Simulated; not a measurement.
# CH7BOSi: a spread of methods and bases

How do the results and run time of CH7BOSi respond when the settings are drawn wide?

Program: an electronic-structure code, Gaussian basis. Level of theory: the settings change from run to run. These are calculated values, not measurements.

1 further run of the same task is left out (it didn't finish).

### Step 1. The relaxed structure

The structure was relaxed beforehand with PBE0-D4 in a triple-zeta def2 set.

SMILES `B[SiH](C)O`, 11 atoms, charge 0, spin multiplicity 1.

Atoms are counted from 1 here; the program's logs count them from 0.

Bond lengths: B1–Si2 2.004 Å, B1–H5 1.195 Å, B1–H6 1.198 Å, Si2–C3 1.875 Å, Si2–O4 1.658 Å, Si2–H7 1.501 Å, C3–H8 1.093 Å, C3–H9 1.092 Å, C3–H10 1.093 Å, O4–H11 0.958 Å. Angles: Si2–B1–H5 123.7°, Si2–B1–H6 119.1°, H5–B1–H6 117.1°, B1–Si2–C3 111.7°, B1–Si2–O4 109.5°, B1–Si2–H7 107.4°, C3–Si2–O4 111.3°, C3–Si2–H7 107.2°, O4–Si2–H7 109.6°, Si2–C3–H8 110.3°, Si2–C3–H9 111.4°, Si2–C3–H10 110.9°, H8–C3–H9 108.3°, H8–C3–H10 107.8°, H9–C3–H10 108.0°, Si2–O4–H11 117.3°.

### Step 2. SPW92/def2-SVP

Set apart from the defaults: a point charge of 2.00 e beside it.

in.yaml

```yaml
crystal:
  periodic: [false, false, false]
  atoms:
    - {symbol: B, position_ang: [-0.483633, 1.648992, 0.875571]}
    - {symbol: Si, position_ang: [0.411376, -0.064783, 0.347880]}
    - {symbol: C, position_ang: [-0.155958, -0.652789, -1.340250]}
    - {symbol: O, position_ang: [0.133771, -1.213682, 1.510989]}
    - {symbol: H, position_ang: [-1.083403, 1.796768, 1.899041]}
    - {symbol: H, position_ang: [-0.412629, 2.594186, 0.142302]}
    - {symbol: H, position_ang: [1.883678, 0.209956, 0.251310]}
    - {symbol: H, position_ang: [0.057405, 0.105878, -2.097962]}
    - {symbol: H, position_ang: [-1.229329, -0.855861, -1.351892]}
    - {symbol: H, position_ang: [0.364901, -1.569779, -1.628924]}
    - {symbol: H, position_ang: [0.579122, -2.055986, 1.412536]}
basis:
  gaussian: {orbitals: def2-SVP, point_charges: [{charge: 2.00, position_ang: [6.239, 0.870, -0.138]}]}
hamiltonian: {xc: {name: SPW92}}
output: {forces: true}
```

Started as:

```sh
> dft run in.yaml --threads 2 --pin off --events-out ev --progress --plain --max-ram 4352MiB
```

Log, cut to the lines that bear on the results:

```text
Functional definition: SPW92
  name "SPW92"
  cite "Dirac, Proc. Camb. Phil. Soc. 26, 376 (1930) doi:10.1017/S0305004100016108"
  cite "Slater, Phys. Rev. 81, 385 (1951) doi:10.1103/PhysRev.81.385"
  cite "Perdew & Wang, Phys. Rev. B 45, 13244 (1992) doi:10.1103/PhysRevB.45.13244"
[...]
1057 factors; their error is unknown
[...]
mean field -11681.23536710 eV, -429.2774819152 hartree, gradient 5.7e-5 eV, S^2 0.000000; 0 other end points of the search recorded, 0 dependent functions left out
[...]
reference -11681.23540287 eV, -429.2774832297 hartree; 20, 20 occupied and 75, 75 virtual orbitals, 1057 factors
Total energy: -11681.23540287 eV, -429.2774832297 hartree
Atom 0 at    -0.483633     1.648992     0.875571 Å, force     0.371732    -0.539534    -0.172194 eV/Å
Atom 1 at     0.411376    -0.064783     0.347880 Å, force    -1.265371     0.067502    -0.024356 eV/Å
Atom 2 at    -0.155958    -0.652789    -1.340250 Å, force     0.496200     0.271975     0.567198 eV/Å
Atom 3 at     0.133771    -1.213682     1.510989 Å, force    -0.056293     0.656846     0.244291 eV/Å
Atom 4 at    -1.083403     1.796768     1.899041 Å, force    -0.271204    -0.011230     0.440159 eV/Å
Atom 5 at    -0.412629     2.594186     0.142302 Å, force     0.067164     0.429056    -0.357190 eV/Å
Atom 6 at     1.883678     0.209956     0.251310 Å, force     0.941232     0.178076    -0.122319 eV/Å
Atom 7 at     0.057405     0.105878    -2.097962 Å, force     0.060489     0.433487    -0.449028 eV/Å
Atom 8 at    -1.229329    -0.855861    -1.351892 Å, force    -0.581806    -0.088257     0.060698 eV/Å
Atom 9 at     0.364901    -1.569779    -1.628924 Å, force     0.231619    -0.548635    -0.165605 eV/Å
Atom 10 at     0.579122    -2.055986     1.412536 Å, force     0.188390    -0.844484    -0.049153 eV/Å
Dipole moment:    -0.322110    -0.262146    -0.210722 e Å
```

It took 3.8 s on 2 threads of AMD EPYC, shared host.

Largest force 1.267 eV/Å, dipole 2.24 D.

### Step 3. B2PLYP/def2-SVP

in.yaml: that of step 2 with these lines changed.

```diff
@@ -15,4 +15,4 @@
 basis:
-  gaussian: {orbitals: def2-SVP, point_charges: [{charge: 2.00, position_ang: [6.239, 0.870, -0.138]}]}
-hamiltonian: {xc: {name: SPW92}}
+  gaussian: {orbitals: def2-SVP}
+hamiltonian: {xc: {name: B2PLYP}}
 output: {forces: true}
```

The command is unchanged.

Log, cut to the lines that bear on the results:

```text
Functional definition: B2PLYP
  name "B2PLYP"
  cite "Grimme, J. Chem. Phys. 124, 034108 (2006) doi:10.1063/1.2148954"
  cite "Becke, Phys. Rev. A 38, 3098 (1988) doi:10.1103/PhysRevA.38.3098"
  cite "Lee, Yang & Parr, Phys. Rev. B 37, 785 (1988) doi:10.1103/PhysRevB.37.785"
[...]
951 factors; integrals over basis functions are off by at most 1.2e-3 eV
[...]
mean field -11734.53619364 eV, -431.2362511620 hartree, gradient 3.1e-6 eV, S^2 0.000000; 0 other end points of the search recorded, 0 dependent functions left out
8 core orbitals not correlated: weight in the atoms' cores, before any rotation towards them, 1.000 or more for the frozen orbitals, at most 0.000 for the correlated occupied ones
reference -11734.53635956 eV, -431.2362572594 hartree; 12, 12 occupied and 75, 75 virtual orbitals, 951 factors
second order -16.94084636 eV of doubles, -0.00000000 eV of singles
[...]
Atom 1 at     0.411376    -0.064783     0.347880 Å, force     0.265544     0.444819    -0.251347 eV/Å
Atom 2 at    -0.155958    -0.652789    -1.340250 Å, force     0.014754     0.030825     0.038351 eV/Å
Atom 3 at     0.133771    -1.213682     1.510989 Å, force    -0.245291    -0.268511     0.517037 eV/Å
Atom 4 at    -1.083403     1.796768     1.899041 Å, force    -0.103239     0.024614     0.179414 eV/Å
Atom 5 at    -0.412629     2.594186     0.142302 Å, force     0.008042     0.161557    -0.121463 eV/Å
Atom 6 at     1.883678     0.209956     0.251310 Å, force     0.012980     0.014839    -0.016751 eV/Å
Atom 7 at     0.057405     0.105878    -2.097962 Å, force     0.047218     0.167374    -0.192326 eV/Å
Atom 8 at    -1.229329    -0.855861    -1.351892 Å, force    -0.255933    -0.054466    -0.012975 eV/Å
Atom 9 at     0.364901    -1.569779    -1.628924 Å, force     0.110654    -0.216841    -0.082653 eV/Å
Atom 10 at     0.579122    -2.055986     1.412536 Å, force     0.109653    -0.215343    -0.021967 eV/Å
Dipole moment:     0.076040    -0.202774    -0.210063 e Å
```

It took 19 s on 2 threads of AMD EPYC, shared host.

Largest force 0.632 eV/Å, dipole 1.45 D.

### Step 4. wB97X/6-31G

Set apart from the defaults: charge +1, multiplicity 2.

in.yaml: that of step 3 with these lines changed.

```diff
@@ -15,4 +15,6 @@
 basis:
-  gaussian: {orbitals: def2-SVP}
-hamiltonian: {xc: {name: B2PLYP}}
+  gaussian: {orbitals: 6-31G}
+total_charge: 1
+magnetization: {spin_polarized: true, initial_magnetization: 1}
+hamiltonian: {xc: {name: wB97X}}
 output: {forces: true}
```

Launched as before.

Log, cut to the lines that bear on the results:

```text
Functional definition: wB97X
  name "wB97X"
  cite "Chai & Head-Gordon, J. Chem. Phys. 128, 084106 (2008) doi:10.1063/1.2834918"
  cite "Becke, J. Chem. Phys. 107, 8554 (1997) doi:10.1063/1.475007"
[...]
  # The coefficients of nought are those of the uniform gas.
[...]
      + exact_x_lr(omega)
[...]
      + integral(e_c_pw_opposite_spin*poly(b97_u_opposite, 1, cos1, cos2, cos3, cos4))
692 factors; integrals over basis functions are off by at most 2.6e-4 eV
272 factors; integrals over basis functions are off by at most 4.0e-6 eV
[...]
mean field -11737.99368956 eV, -431.3633117933 hartree, gradient 1.2e-6 eV, S^2 0.756640; 2 other end points of the search recorded, 0 dependent functions left out
[...]
reference -11737.99366382 eV, -431.3633108476 hartree; 20, 19 occupied and 34, 35 virtual orbitals, 692 factors
Total energy: -11737.99366382 eV, -431.3633108476 hartree
[...]
Atom 1 at     0.411376    -0.064783     0.347880 Å, force     2.219310    -0.523075    -0.703163 eV/Å
Atom 2 at    -0.155958    -0.652789    -1.340250 Å, force    -1.666127     0.268993    -1.245218 eV/Å
Atom 3 at     0.133771    -1.213682     1.510989 Å, force    -0.369023    -0.426107    -0.250278 eV/Å
Atom 4 at    -1.083403     1.796768     1.899041 Å, force     0.265853    -0.892072     0.167821 eV/Å
Atom 5 at    -0.412629     2.594186     0.142302 Å, force     0.422987    -0.559974    -0.365383 eV/Å
Atom 6 at     1.883678     0.209956     0.251310 Å, force     0.009742     0.403901     0.359206 eV/Å
Atom 7 at     0.057405     0.105878    -2.097962 Å, force     0.045362     0.220351     0.157240 eV/Å
Atom 8 at    -1.229329    -0.855861    -1.351892 Å, force    -0.018226    -0.069174    -0.141001 eV/Å
Atom 9 at     0.364901    -1.569779    -1.628924 Å, force     0.328644    -0.156000     0.535548 eV/Å
Atom 10 at     0.579122    -2.055986     1.412536 Å, force     0.201881    -1.095066     1.182403 eV/Å
Dipole moment:     0.071043     0.277408    -0.329555 e Å
```

Run time: 53 s. Hardware: 2 threads of AMD EPYC, shared host; peak memory 0.28 GiB.

Largest force 3.188 eV/Å, ⟨S²⟩ 0.757.

### Step 5. PBE/aug-cc-pVDZ

This run has D3(BJ) dispersion, relativity set to scalar, high accuracy.

in.yaml: that of step 4 with these lines changed.

```diff
@@ -15,6 +15,5 @@
 basis:
-  gaussian: {orbitals: 6-31G}
-total_charge: 1
-magnetization: {spin_polarized: true, initial_magnetization: 1}
-hamiltonian: {xc: {name: wB97X}}
+  gaussian: {orbitals: aug-cc-pVDZ}
+hamiltonian: {xc: {name: PBE}, dispersion: d3bj, pseudopotentials: {relativity: scalar}}
+accuracy: high
 output: {forces: true}
```

The command is unchanged.

Log, cut to the lines that bear on the results:

```text
Functional definition: PBE
  name "PBE"
  cite "Perdew, Burke & Ernzerhof, Phys. Rev. Lett. 77, 3865 (1996) doi:10.1103/PhysRevLett.77.3865"
  parent pbe
[...]
3128 factors; integrals over basis functions are off by at most 3.9e-9 eV
[...]
mean field -11759.84623858 eV, -432.1663781576 hartree, gradient 2.3e-8 eV, S^2 0.000000; 0 other end points of the search recorded, 0 dependent functions left out
[...]
reference -11759.84625274 eV, -432.1663786781 hartree; 20, 20 occupied and 139, 139 virtual orbitals, 3128 factors
Total energy: -11760.04550160 eV, -432.1737009386 hartree
Relativity: scalar
Atom 0 at    -0.483633     1.648992     0.875571 Å, force     0.117685    -0.207915    -0.053780 eV/Å
Atom 1 at     0.411376    -0.064783     0.347880 Å, force     0.088628     1.157684    -0.786173 eV/Å
Atom 2 at    -0.155958    -0.652789    -1.340250 Å, force     0.006058     0.015347    -0.037342 eV/Å
Atom 3 at     0.133771    -1.213682     1.510989 Å, force    -0.586441    -0.632489     1.320639 eV/Å
Atom 4 at    -1.083403     1.796768     1.899041 Å, force    -0.181410     0.030017     0.310120 eV/Å
Atom 5 at    -0.412629     2.594186     0.142302 Å, force     0.028568     0.265306    -0.226764 eV/Å
Atom 6 at     1.883678     0.209956     0.251310 Å, force     0.365713     0.081135    -0.037313 eV/Å
Atom 7 at     0.057405     0.105878    -2.097962 Å, force     0.080860     0.304258    -0.308607 eV/Å
Atom 8 at    -1.229329    -0.855861    -1.351892 Å, force    -0.427723    -0.079430    -0.000978 eV/Å
Atom 9 at     0.364901    -1.569779    -1.628924 Å, force     0.211049    -0.368054    -0.110761 eV/Å
Atom 10 at     0.579122    -2.055986     1.412536 Å, force     0.297012    -0.565859    -0.069041 eV/Å
Dipole moment:     0.075928    -0.181161    -0.242227 e Å
```

It took 42 s on 2 threads of AMD EPYC, shared host; peak memory 0.67 GiB.

Largest force 1.577 eV/Å, dipole 1.50 D.

(Continued in part 2 of 2.)
